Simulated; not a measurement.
**SnF4 (I4/mmm): frozen displacement of one atom in Python**

Aim: a frozen displacement of one atom, for SnF4 (I4/mmm), run from a script.

Computed with an electronic-structure code, driven from Python. Level of theory: DFT LDA, plane waves, PAW.

### Step 1. The structure

It takes space group I4/mmm (No. 139, tetragonal). Conventional cell: a = 4.050 Å, b = 4.050 Å, c = 7.930 Å, α = 90.00°, β = 90.00°, γ = 90.00°. Sn (site symmetry 4/mmm) has 6 F at 1.88 to 2.02 Å as nearest neighbours. F (site symmetry 4mm) has 1 Sn at 1.88 Å as nearest neighbours. F (site symmetry mmm) has 2 Sn at 2.02 Å as nearest neighbours.

No structure file is read: the coordinates are typed or built in the script.

### Step 2. The script

Contents of run_push.py:

```python
# -*- coding: utf-8 -*-
'''Energy and force of SnF4 as one atom is pushed off its site.'''

import dft
import numpy as np
from pymatgen.core import Lattice, Structure
from pymatgen.io.ase import AseAtomsAdaptor

XC = 'LDA'
KGRID = (6, 6, 6)
OCCUPATIONS = 'fermi_dirac'

pmg_structure = Structure(
    Lattice([(-2.025, 2.025, 3.965), (2.025, -2.025, 3.965), (2.025, 2.025, -3.965)]),
    ['Sn', 'F', 'F', 'F', 'F'],
    [
        (0.0, 0.0, 0.0),
        (0.237, 0.237, 0.0),
        (0.763, 0.763, 0.0),
        (0.5, 0.0, 0.5),
        (0.0, 0.5, 0.5),
    ],
)
snf4 = dft.Crystal.from_ase(AseAtomsAdaptor.get_atoms(pmg_structure))

inverse = np.linalg.inv(np.array(snf4.lattice.vectors))
home = np.array(snf4.sites[1].position)
values = np.linspace(-0.2, 0.2, 5)
energies, pulls = [], []
for shift in values:
    moved = snf4.move(1, to=home + shift * inverse[0])
    model = (
        moved.calculation()
        .functional(XC)
        .kpoints(*KGRID)
        .occupations(OCCUPATIONS)  # fractional filling near the Fermi level
        .forces()
    )
    data = model.run().report
    energies.append(data['free_energy_ev'])
    pulls.append(data['forces_ev_ang'][1][0])

# the force is minus the slope of the free energy
print('shift (A)   dE (eV)   force along x (eV/A)')
for shift, e, f in zip(values, energies, pulls):
    print(f'{shift:8.3f} {e - energies[2]:10.5f} {f:12.4f}')
print(f'stiffness from energies {2 * np.polyfit(values, energies, 2)[0]:.3f}, from forces {-np.polyfit(values, pulls, 1)[0]:.3f} eV/A^2')
```

### Step 3. The calls as engine input

The package turns the script's settings into the engine's input (first run):

```yaml
crystal:
  lattice:
    - [-2.025, 2.025, 3.965]
    - [2.025, -2.025, 3.965]
    - [2.025, 2.025, -3.965]
  atoms:
    - { symbol: Sn, position: [0.0, 0.0, 0.0] }
    - { symbol: F, position: [0.237, 0.18761728395061728, -0.04938271604938272] }
    - { symbol: F, position: [0.763, 0.763, 0.0] }
    - { symbol: F, position: [0.5, 0.0, 0.5] }
    - { symbol: F, position: [0.0, 0.5, 0.5] }
kpoints:
  mp_grid:
    grid: [6, 6, 6]
hamiltonian:
  xc: lda
scf:
  occupations:
    method: fermi_dirac
output:
  forces: true
```

### Step 4. The run

Command:

```
> python run_push.py
```

The program printed:

```text
DeckWarning: basis.ecutwfc = 420 eV, auto-derived from the records' recommended cutoffs: set by Sn (normal level)
shift (A)   dE (eV)   force along x (eV/A)
  -0.200    0.04315       0.4464
  -0.100    0.01050       0.2120
   0.000    0.00000       0.0000
   0.100    0.01050      -0.2120
   0.200    0.04315      -0.4464
stiffness from energies 2.165, from forces 2.210 eV/A^2
```

(Warnings from the package without file and line.)

It took 55 s on 1 thread of Arm Neoverse V1, shared host; peak memory 0.51 GiB.

### Step 5. What changed from run to run

The engine's inputs for some of the other runs:

Run 2, against run 1:

```diff
@@ -8 +8 @@
-    - { symbol: F, position: [0.237, 0.18761728395061728, -0.04938271604938272] }
+    - { symbol: F, position: [0.237, 0.21230864197530863, -0.02469135802469136] }
```

Run 3, against run 1:

```diff
@@ -8 +8 @@
-    - { symbol: F, position: [0.237, 0.18761728395061728, -0.04938271604938272] }
+    - { symbol: F, position: [0.237, 0.237, 0.0] }
```

Run 4, against run 1:

```diff
@@ -8 +8 @@
-    - { symbol: F, position: [0.237, 0.18761728395061728, -0.04938271604938272] }
+    - { symbol: F, position: [0.237, 0.26169135802469135, 0.024691358024691367] }
```

### Step 6. The engine's runs

One row for each of the 5 runs:

```csv
run,shift of atom 2 from run 1 (Å),energy from run 3 (meV/atom),SCF cycles,CPU time (s)
1,0.000,8.63,7,13
2,0.100,2.10,7,13
3,0.200,0.00,7,2.9
4,0.300,2.10,7,13
5,0.400,8.63,7,13
```

### Step 7. Outcome

```
                                    quantity          value
                               runs compared              5
                             range of energy  8.63 meV/atom
lowest point, shift of atom 2 from run 1 (Å)          0.200
```

The curvature of the energy gives 2.165 eV/Å² and the slope of the force 2.210 eV/Å², a positive curvature. All periodic images of the atom move with it, so the curvature is one diagonal element of the zone-centre force constants and no normal mode; a positive value doesn't exclude soft modes in which several atoms move.
